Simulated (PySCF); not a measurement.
# IOSc under other conditions

One physical setting of the base script is moved in each run, with the edits that it forces.

Program: PySCF 2.14.0. Level of theory: method and basis as typed in the scripts. These are calculated values, not measurements.

4 further runs of the same task are left out: 4 that didn't finish.

## 1. Where the work starts

IOSc: 3 atoms, charge 0, spin multiplicity 1.

Bond lengths: Sc1–O2 1.654 Å, Sc1–I3 2.742 Å. Angles: O2–Sc1–I3 132.1°.

As a file:

```xyz
3
IOSc
Sc   -1.4994    0.0000   -0.9154
O    -3.0539    0.0000   -0.3498
I     0.9228    0.0000    0.3687
```

## 2. The run that the others are compared with

Input file input.py:

```python
from pyscf import gto, dft, tdscf

mol = gto.M(
    atom='Sc -1.4994 0 -0.9154; O -3.0539 0 -0.3498; I 0.9228 0 0.3687',
    basis='sbkjc',
    ecp={'Sc': 'sbkjc', 'O': 'sbkjc', 'I': 'sbkjc'},
    charge=0,
    spin=0,
    verbose=4,
)
mf = dft.RKS(mol, xc='revpbe')
mf.level_shift = 0.3
mf.kernel()
td = tdscf.TDDFT(mf)
td.nstates = 5
td.kernel()
td.analyze(verbose=3)
mf.dip_moment()
print('orbital energies (hartree):', mf.mo_energy[..., max(0, mol.nelec[1]-3):mol.nelec[0]+3].round(4))
```

On the command line:

```
> OMP_NUM_THREADS=1 python input.py
```

Its log is not repeated here.

It gives: E(SCF) = -74.083297 Eh, μ = 5.32 D, excitations 2.87, 3.06, 3.22, 3.25, 3.45 eV.

## 3. Coordinates × 1.12

Edit 1 changes geometry: coordinates × 1 → coordinates × 1.12.

input.py: that of step 2 with these lines changed.

```diff
@@ -3,3 +3,3 @@
 mol = gto.M(
-    atom='Sc -1.4994 0 -0.9154; O -3.0539 0 -0.3498; I 0.9228 0 0.3687',
+    atom='Sc -1.6793 0 -1.0252; O -3.4204 0 -0.3918; I 1.0335 0 0.4129',
     basis='sbkjc',
```

On the command line:

```
> OMP_NUM_THREADS=1 python input.py
```

Output:

```text
PySCF version 2.14.0

[INPUT] verbose = 4
[INPUT] num. atoms = 3
[INPUT] num. electrons = 24
[INPUT] charge = 0
[INPUT] spin (= nelec alpha-beta = 2S) = 0
[INPUT] symmetry False subgroup None
[INPUT] Mole.unit = angstrom
[INPUT] Symbol           X                Y                Z      unit          X                Y                Z       unit  Magmom
[INPUT]  1 Sc    -1.679300000000   0.000000000000  -1.025200000000 AA   -3.173417080982   0.000000000000  -1.937347222904 Bohr   0.0
[INPUT]  2 O     -3.420400000000   0.000000000000  -0.391800000000 AA   -6.463619236462   0.000000000000  -0.740394695605 Bohr   0.0
[INPUT]  3 I      1.033500000000   0.000000000000   0.412900000000 AA    1.953031949738   0.000000000000   0.780267916833 Bohr   0.0

nuclear repulsion = 37.0322478512616
number of shells = 19
number of NR pGTOs = 98
number of NR cGTOs = 47
basis = sbkjc
ecp = {'Sc': 'sbkjc', 'O': 'sbkjc', 'I': 'sbkjc'}

******** <class 'pyscf.dft.rks.RKS'> ********
method = RKS
initial guess = minao
damping factor = 0
level_shift factor = 0.3
DIIS = <class 'pyscf.scf.diis.CDIIS'>
diis_start_cycle = 1
diis_space = 8
diis_damp = 0
SCF conv_tol = 1e-09
SCF conv_tol_grad = None
SCF max_cycles = 50
direct_scf = True
direct_scf_tol = 1e-13
XC library pyscf.dft.libxc version 7.0.0
    S. Lehtola, C. Steigemann, M. J.T. Oliveira, and M. A.L. Marques.,  SoftwareX 7, 1–5 (2018)
XC functionals = revpbe
    Y. Zhang and W. Yang.,  Phys. Rev. Lett. 80, 890 (1998)
    J. P. Perdew, K. Burke, and M. Ernzerhof.,  Phys. Rev. Lett. 77, 3865 (1996)
    J. P. Perdew, K. Burke, and M. Ernzerhof.,  Phys. Rev. Lett. 78, 1396 (1997)
radial grids:
    Treutler-Ahlrichs [JCP 102, 346 (1995); DOI:10.1063/1.469408] (M4) radial grids

becke partition: Becke, JCP 88, 2547 (1988); DOI:10.1063/1.454033
pruning grids: <function nwchem_prune>
grids dens level: 3
symmetrized grids: False
atomic radii adjust function: <function treutler_atomic_radii_adjust>
small_rho_cutoff = 0
Set gradient conv threshold to 3.16228e-05
Initial guess from minao.
tot grids = 56680
init E= -72.2644051619287
  HOMO = 0.065773393608753  LUMO = 0.0938105578271187  gap/eV = 0.76293
cycle= 1 E= -73.31625568937  delta_E= -1.05  |g|= 1.41  |ddm|= 4.15
  HOMO = -0.154293611740415  LUMO = -0.139366517014043  gap/eV = 0.40619
cycle= 2 E= -71.2970514905921  delta_E= 2.02  |g|= 3.14  |ddm|= 3.46
  HOMO = -0.207546215809596  LUMO = 0.0777560421048595  gap/eV = 7.76347
cycle= 3 E= -73.0870801226961  delta_E= -1.79  |g|= 1.71  |ddm|= 1.39
  HOMO = -0.208393503641665  LUMO = 0.0686584855675604  gap/eV = 7.53897
cycle= 4 E= -73.7261452694511  delta_E= -0.639  |g|= 0.968  |ddm|= 0.922
  HOMO = -0.214125336215918  LUMO = 0.141559668170671  gap/eV = 9.67868
cycle= 5 E= -73.9829748969715  delta_E= -0.257  |g|= 0.374  |ddm|= 0.593
  HOMO = -0.217332639288955  LUMO = 0.166790999295922  gap/eV = 10.45254
cycle= 6 E= -74.037742839904  delta_E= -0.0548  |g|= 0.159  |ddm|= 0.341
  HOMO = -0.221621583230594  LUMO = 0.165688681025856  gap/eV = 10.53925
cycle= 7 E= -74.0513632361026  delta_E= -0.0136  |g|= 0.11  |ddm|= 0.197
  HOMO = -0.218589077389897  LUMO = 0.159900658702177  gap/eV = 10.29923
cycle= 8 E= -74.056606316857  delta_E= -0.00524  |g|= 0.0716  |ddm|= 0.12
  HOMO = -0.219711121733281  LUMO = 0.153778901916739  gap/eV = 10.16318
cycle= 9 E= -74.0591913495685  delta_E= -0.00259  |g|= 0.0406  |ddm|= 0.0848
  HOMO = -0.220024180324067  LUMO = 0.153628232860246  gap/eV = 10.16760
cycle= 10 E= -74.0604518393158  delta_E= -0.00126  |g|= 0.0255  |ddm|= 0.0632
  HOMO = -0.218926083166362  LUMO = 0.154515944546856  gap/eV = 10.16188
cycle= 11 E= -74.0611205259764  delta_E= -0.000669  |g|= 0.0186  |ddm|= 0.0474
  HOMO = -0.219604058774796  LUMO = 0.155216917277953  gap/eV = 10.19940
cycle= 12 E= -74.0615270174902  delta_E= -0.000406  |g|= 0.0148  |ddm|= 0.0369
  HOMO = -0.220396020865326  LUMO = 0.155953837130949  gap/eV = 10.24100
cycle= 13 E= -74.061789854009  delta_E= -0.000263  |g|= 0.012  |ddm|= 0.0293
  HOMO = -0.220672545011795  LUMO = 0.155931988645802  gap/eV = 10.24793
cycle= 14 E= -74.0619564330178  delta_E= -0.000167  |g|= 0.00869  |ddm|= 0.0232
  HOMO = -0.220775150664696  LUMO = 0.15618172170026  gap/eV = 10.25752
cycle= 15 E= -74.0620564209218  delta_E= -0.0001  |g|= 0.00694  |ddm|= 0.0183
  HOMO = -0.220933616689885  LUMO = 0.156078721827789  gap/eV = 10.25903
cycle= 16 E= -74.0621173954866  delta_E= -6.1e-05  |g|= 0.00581  |ddm|= 0.0144
  HOMO = -0.221017633418545  LUMO = 0.156193326863085  gap/eV = 10.26443
cycle= 17 E= -74.0621567358222  delta_E= -3.93e-05  |g|= 0.00448  |ddm|= 0.0114
  HOMO = -0.221307752058951  LUMO = 0.156263132548981  gap/eV = 10.27423
cycle= 18 E= -74.0621824186063  delta_E= -2.57e-05  |g|= 0.00302  |ddm|= 0.00915
  HOMO = -0.221241929165492  LUMO = 0.156284091571596  gap/eV = 10.27301
cycle= 19 E= -74.0621974519557  delta_E= -1.5e-05  |g|= 0.0023  |ddm|= 0.00719
  HOMO = -0.221259956948126  LUMO = 0.156299267655748  gap/eV = 10.27391
cycle= 20 E= -74.062206614812  delta_E= -9.16e-06  |g|= 0.00189  |ddm|= 0.0057
  HOMO = -0.22122873706731  LUMO = 0.156274304458684  gap/eV = 10.27238
cycle= 21 E= -74.0622124089573  delta_E= -5.79e-06  |g|= 0.00142  |ddm|= 0.00451
  HOMO = -0.221255638180707  LUMO = 0.156290385611178  gap/eV = 10.27355
cycle= 22 E= -74.0622160210653  delta_E= -3.61e-06  |g|= 0.0011  |ddm|= 0.00357
  HOMO = -0.221262330984141  LUMO = 0.156293220578781  gap/eV = 10.27381
cycle= 23 E= -74.0622182337865  delta_E= -2.21e-06  |g|= 0.000939  |ddm|= 0.00282
  HOMO = -0.221278707741526  LUMO = 0.156305264981262  gap/eV = 10.27458
cycle= 24 E= -74.0622196551841  delta_E= -1.42e-06  |g|= 0.000737  |ddm|= 0.00223
  HOMO = -0.221292630200759  LUMO = 0.156306311326462  gap/eV = 10.27499
cycle= 25 E= -74.0622205493734  delta_E= -8.94e-07  |g|= 0.000564  |ddm|= 0.00177
  HOMO = -0.221289563929157  LUMO = 0.156307992719642  gap/eV = 10.27495
cycle= 26 E= -74.0622211050644  delta_E= -5.56e-07  |g|= 0.000434  |ddm|= 0.0014
  HOMO = -0.221282292611808  LUMO = 0.156304963075495  gap/eV = 10.27467
cycle= 27 E= -74.0622214444087  delta_E= -3.39e-07  |g|= 0.000374  |ddm|= 0.00111
  HOMO = -0.221288941179725  LUMO = 0.156308825379969  gap/eV = 10.27496
cycle= 28 E= -74.0622216618885  delta_E= -2.17e-07  |g|= 0.0003  |ddm|= 0.000878
  HOMO = -0.221292175831359  LUMO = 0.156310462694244  gap/eV = 10.27509
cycle= 29 E= -74.0622217995312  delta_E= -1.38e-07  |g|= 0.000234  |ddm|= 0.000695
  HOMO = -0.221293081969378  LUMO = 0.156310502199278  gap/eV = 10.27512
cycle= 30 E= -74.0622218856952  delta_E= -8.62e-08  |g|= 0.000183  |ddm|= 0.000551
  HOMO = -0.221293954085705  LUMO = 0.156311628015726  gap/eV = 10.27517
cycle= 31 E= -74.0622219395829  delta_E= -5.39e-08  |g|= 0.000145  |ddm|= 0.000437
  HOMO = -0.221294277953641  LUMO = 0.156311708403931  gap/eV = 10.27518
cycle= 32 E= -74.0622219734853  delta_E= -3.39e-08  |g|= 0.000112  |ddm|= 0.000346
  HOMO = -0.221292060561626  LUMO = 0.156311871527123  gap/eV = 10.27513
cycle= 33 E= -74.0622219945583  delta_E= -2.11e-08  |g|= 8.93e-05  |ddm|= 0.000275
  HOMO = -0.22129362457436  LUMO = 0.156311612739621  gap/eV = 10.27516
cycle= 34 E= -74.0622220077807  delta_E= -1.32e-08  |g|= 7.21e-05  |ddm|= 0.000217
  HOMO = -0.221293850807798  LUMO = 0.156312000830624  gap/eV = 10.27518
cycle= 35 E= -74.0622220161307  delta_E= -8.35e-09  |g|= 5.69e-05  |ddm|= 0.000172
  HOMO = -0.221294210573704  LUMO = 0.15631242140696  gap/eV = 10.27520
cycle= 36 E= -74.0622220213779  delta_E= -5.25e-09  |g|= 4.48e-05  |ddm|= 0.000136
  HOMO = -0.221294299229776  LUMO = 0.1563123398471  gap/eV = 10.27520
cycle= 37 E= -74.0622220246821  delta_E= -3.3e-09  |g|= 3.45e-05  |ddm|= 0.000108
  HOMO = -0.221293991339758  LUMO = 0.156312291591305  gap/eV = 10.27519
cycle= 38 E= -74.0622220267344  delta_E= -2.05e-09  |g|= 2.77e-05  |ddm|= 8.57e-05
  HOMO = -0.221294186949873  LUMO = 0.156312634796822  gap/eV = 10.27520
cycle= 39 E= -74.0622220280219  delta_E= -1.29e-09  |g|= 2.24e-05  |ddm|= 6.79e-05
  HOMO = -0.221294174689725  LUMO = 0.156312480709813  gap/eV = 10.27520
cycle= 40 E= -74.062222028834  delta_E= -8.12e-10  |g|= 1.8e-05  |ddm|= 5.38e-05
  HOMO = -0.221293756912312  LUMO = -0.143688237150479  gap/eV = 2.11175
Extra cycle  E= -74.0622220286951  delta_E= 1.39e-10  |g|= 8.16e-05  |ddm|= 0.000219
converged SCF energy = -74.0622220286951

******** <class 'pyscf.tdscf.rks.CasidaTDDFT'> for <class 'pyscf.dft.rks.RKS'> ********
nstates = 5 singlet
deg_eia_thresh = 1.000e-03
wfnsym = None
conv_tol = 1e-05
eigh lindep = 1e-12
eigh level_shift = 0
eigh max_cycle = 100

Excitation energies (eV)
[2.12786986 2.16629703 2.20481713 2.22994768 2.31822745]

** Singlet excitation energies and oscillator strengths **
Excited State   1:      2.12787 eV    582.67 nm  f=0.0028
Excited State   2:      2.16630 eV    572.33 nm  f=0.0002
Excited State   3:      2.20482 eV    562.33 nm  f=0.0086
Excited State   4:      2.22995 eV    556.00 nm  f=0.0015
Excited State   5:      2.31823 eV    534.82 nm  f=0.0003
Dipole moment(X, Y, Z, Debye): -0.31796,  0.00000, -5.96331
orbital energies (hartree): [-0.2415 -0.2245 -0.2213 -0.1437 -0.1418 -0.1399]
```

Wall time 18 s (1 thread of Arm Neoverse N1, shared host).

Outcome: E(SCF) = -74.062222 Eh (+0.5735 eV from the base), μ = 5.97 D, excitations 2.13, 2.17, 2.20, 2.23, 2.32 eV.

Spectrum from the printed roots.

```csv
excitation energy (eV),relative intensity
2.13,33
2.17,2
2.20,100
2.23,17
2.32,3
```

## 4. Coordinates × 0.97

Edit 2 changes geometry: coordinates × 1 → coordinates × 0.97.

input.py: that of step 2 with these lines changed.

```diff
@@ -3,3 +3,3 @@
 mol = gto.M(
-    atom='Sc -1.4994 0 -0.9154; O -3.0539 0 -0.3498; I 0.9228 0 0.3687',
+    atom='Sc -1.4544 0 -0.8879; O -2.9623 0 -0.3393; I 0.8951 0 0.3576',
     basis='sbkjc',
```

On the command line:

```
> OMP_NUM_THREADS=1 python input.py
```

Output:

```text
PySCF version 2.14.0

[INPUT] verbose = 4
[INPUT] num. atoms = 3
[INPUT] num. electrons = 24
[INPUT] charge = 0
[INPUT] spin (= nelec alpha-beta = 2S) = 0
[INPUT] symmetry False subgroup None
[INPUT] Mole.unit = angstrom
[INPUT] Symbol           X                Y                Z      unit          X                Y                Z       unit  Magmom
[INPUT]  1 Sc    -1.454400000000   0.000000000000  -0.887900000000 AA   -2.748417675567   0.000000000000  -1.677887826001 Bohr   0.0
[INPUT]  2 O     -2.962300000000   0.000000000000  -0.339300000000 AA   -5.597935698799   0.000000000000  -0.641184074065 Bohr   0.0
[INPUT]  3 I      0.895100000000   0.000000000000   0.357600000000 AA    1.691493854098   0.000000000000   0.675766062144 Bohr   0.0

nuclear repulsion = 42.7588440238767
number of shells = 19
number of NR pGTOs = 98
number of NR cGTOs = 47
basis = sbkjc
ecp = {'Sc': 'sbkjc', 'O': 'sbkjc', 'I': 'sbkjc'}

******** <class 'pyscf.dft.rks.RKS'> ********
method = RKS
initial guess = minao
damping factor = 0
level_shift factor = 0.3
DIIS = <class 'pyscf.scf.diis.CDIIS'>
diis_start_cycle = 1
diis_space = 8
diis_damp = 0
SCF conv_tol = 1e-09
SCF conv_tol_grad = None
SCF max_cycles = 50
direct_scf = True
direct_scf_tol = 1e-13
XC library pyscf.dft.libxc version 7.0.0
    S. Lehtola, C. Steigemann, M. J.T. Oliveira, and M. A.L. Marques.,  SoftwareX 7, 1–5 (2018)
XC functionals = revpbe
    Y. Zhang and W. Yang.,  Phys. Rev. Lett. 80, 890 (1998)
    J. P. Perdew, K. Burke, and M. Ernzerhof.,  Phys. Rev. Lett. 77, 3865 (1996)
    J. P. Perdew, K. Burke, and M. Ernzerhof.,  Phys. Rev. Lett. 78, 1396 (1997)
radial grids:
    Treutler-Ahlrichs [JCP 102, 346 (1995); DOI:10.1063/1.469408] (M4) radial grids

becke partition: Becke, JCP 88, 2547 (1988); DOI:10.1063/1.454033
pruning grids: <function nwchem_prune>
grids dens level: 3
symmetrized grids: False
atomic radii adjust function: <function treutler_atomic_radii_adjust>
small_rho_cutoff = 0
Set gradient conv threshold to 3.16228e-05
Initial guess from minao.
tot grids = 56680
init E= -72.3162739345851
  HOMO = 0.0598845904050267  LUMO = 0.072908157251691  gap/eV = 0.35439
cycle= 1 E= -73.9104599395616  delta_E= -1.59  |g|= 0.655  |ddm|=  4.2
  HOMO = -0.226622466179042  LUMO = 0.0212600112054453  gap/eV = 6.74523
cycle= 2 E= -74.0301990113675  delta_E= -0.12  |g|= 0.437  |ddm|=  1.1
  HOMO = -0.233141089654818  LUMO = 0.180744038932641  gap/eV = 11.26239
cycle= 3 E= -74.065855371257  delta_E= -0.0357  |g|= 0.175  |ddm|= 0.465
  HOMO = -0.223893679503334  LUMO = 0.184174285229556  gap/eV = 11.10409
cycle= 4 E= -74.0721563332085  delta_E= -0.0063  |g|= 0.107  |ddm|= 0.232
  HOMO = -0.223854898980117  LUMO = 0.189214009741175  gap/eV = 11.24018
cycle= 5 E= -74.0750259658335  delta_E= -0.00287  |g|= 0.0277  |ddm|= 0.13
  HOMO = -0.223915243799793  LUMO = 0.185382761973057  gap/eV = 11.13757
cycle= 6 E= -74.0753595901196  delta_E= -0.000334  |g|= 0.00967  |ddm|= 0.0384
  HOMO = -0.224503528759946  LUMO = 0.185113458429916  gap/eV = 11.14625
cycle= 7 E= -74.0754501686187  delta_E= -9.06e-05  |g|= 0.00504  |ddm|= 0.0218
  HOMO = -0.224574880177383  LUMO = 0.185312190811702  gap/eV = 11.15360
cycle= 8 E= -74.0754852068457  delta_E= -3.5e-05  |g|= 0.00331  |ddm|= 0.0141
  HOMO = -0.224221060560995  LUMO = 0.185300187999242  gap/eV = 11.14364
cycle= 9 E= -74.0754997365055  delta_E= -1.45e-05  |g|= 0.00224  |ddm|= 0.00833
  HOMO = -0.224341180003674  LUMO = 0.185319560260885  gap/eV = 11.14744
cycle= 10 E= -74.0755062458868  delta_E= -6.51e-06  |g|= 0.00129  |ddm|= 0.00535
  HOMO = -0.224313915926269  LUMO = 0.185339740415388  gap/eV = 11.14724
cycle= 11 E= -74.0755090029342  delta_E= -2.76e-06  |g|= 0.000842  |ddm|= 0.00356
  HOMO = -0.224308743113188  LUMO = 0.185343165829322  gap/eV = 11.14720
cycle= 12 E= -74.0755102192387  delta_E= -1.22e-06  |g|= 0.000565  |ddm|= 0.0023
  HOMO = -0.224314131988144  LUMO = 0.18532879322695  gap/eV = 11.14695
cycle= 13 E= -74.0755107647624  delta_E= -5.46e-07  |g|= 0.000382  |ddm|= 0.00147
  HOMO = -0.22430744629693  LUMO = 0.185336331710592  gap/eV = 11.14697
cycle= 14 E= -74.0755110120847  delta_E= -2.47e-07  |g|= 0.00026  |ddm|= 0.00102
  HOMO = -0.224305863384431  LUMO = 0.185337147322516  gap/eV = 11.14695
cycle= 15 E= -74.0755111247342  delta_E= -1.13e-07  |g|= 0.00018  |ddm|= 0.000679
  HOMO = -0.224308282417436  LUMO = 0.185337567730578  gap/eV = 11.14703
cycle= 16 E= -74.0755111767827  delta_E= -5.2e-08  |g|= 0.000127  |ddm|= 0.000457
  HOMO = -0.224309439705219  LUMO = 0.18533862733909  gap/eV = 11.14709
cycle= 17 E= -74.0755112010371  delta_E= -2.43e-08  |g|= 8.98e-05  |ddm|= 0.000312
  HOMO = -0.224307843334427  LUMO = 0.185337681132555  gap/eV = 11.14702
cycle= 18 E= -74.0755112123702  delta_E= -1.13e-08  |g|= 6.26e-05  |ddm|= 0.000209
  HOMO = -0.22430833867725  LUMO = 0.185336950216326  gap/eV = 11.14702
cycle= 19 E= -74.0755112177489  delta_E= -5.38e-09  |g|= 4.21e-05  |ddm|= 0.000142
  HOMO = -0.224308298378887  LUMO = 0.185337009605515  gap/eV = 11.14702
cycle= 20 E= -74.0755112202775  delta_E= -2.53e-09  |g|= 2.87e-05  |ddm|= 9.78e-05
  HOMO = -0.224308421663105  LUMO = 0.185337455912392  gap/eV = 11.14703
cycle= 21 E= -74.0755112214755  delta_E= -1.2e-09  |g|= 2.03e-05  |ddm|= 6.82e-05
  HOMO = -0.224308907530193  LUMO = 0.185337441917122  gap/eV = 11.14704
cycle= 22 E= -74.0755112220498  delta_E= -5.74e-10  |g|= 1.48e-05  |ddm|= 4.71e-05
  HOMO = -0.224309112049015  LUMO = -0.114663397249689  gap/eV = 2.98361
Extra cycle  E= -74.0755112221365  delta_E= -8.67e-11  |g|= 4.64e-05  |ddm|= 0.000114
converged SCF energy = -74.0755112221365

******** <class 'pyscf.tdscf.rks.CasidaTDDFT'> for <class 'pyscf.dft.rks.RKS'> ********
nstates = 5 singlet
deg_eia_thresh = 1.000e-03
wfnsym = None
conv_tol = 1e-05
eigh lindep = 1e-12
eigh level_shift = 0
eigh max_cycle = 100

Excitation energies (eV)
[3.03669251 3.26822551 3.4742898  3.50492662 3.70126858]

** Singlet excitation energies and oscillator strengths **
Excited State   1:      3.03669 eV    408.29 nm  f=0.0136
Excited State   2:      3.26823 eV    379.36 nm  f=0.0193
Excited State   3:      3.47429 eV    356.86 nm  f=0.0014
Excited State   4:      3.50493 eV    353.74 nm  f=0.0014
Excited State   5:      3.70127 eV    334.98 nm  f=0.0064
Dipole moment(X, Y, Z, Debye): -0.43495, -0.00000, -5.13290
orbital energies (hartree): [-0.2477 -0.2342 -0.2243 -0.1147 -0.0972 -0.0966]
```

Run time: 15 s. Hardware: 1 thread of Arm Neoverse N1, shared host.

Result: E(SCF) = -74.075511 Eh (+0.2119 eV from the base), μ = 5.15 D, excitations 3.04, 3.27, 3.47, 3.50, 3.70 eV.

Spectrum from the printed roots.

| excitation energy (eV) | relative intensity |
| --- | --- |
| 3.04 | 70 |
| 3.27 | 100 |
| 3.47 | 7 |
| 3.50 | 7 |
| 3.70 | 33 |

## 5. Comparison

| run | E(SCF) (hartree) | from base (eV) | cycles | gap (eV) | SCF dipole (D) | after the SCF |
| --- | --- | --- | --- | --- | --- | --- |
| base | -74.083297 | 0 | 28 | 2.83 | 5.32 | lowest root found 2.87 eV |
| coordinates × 1.12 | -74.062222 | +0.5735 | 40 | 2.11 | 5.97 | lowest root found 2.13 eV |
| coordinates × 0.97 | -74.075511 | +0.2119 | 22 | 2.98 | 5.15 | lowest root found 3.04 eV |

In words: Of the runs whose energies can be compared, “coordinates × 1.12” moves the SCF energy most (+0.573 eV).
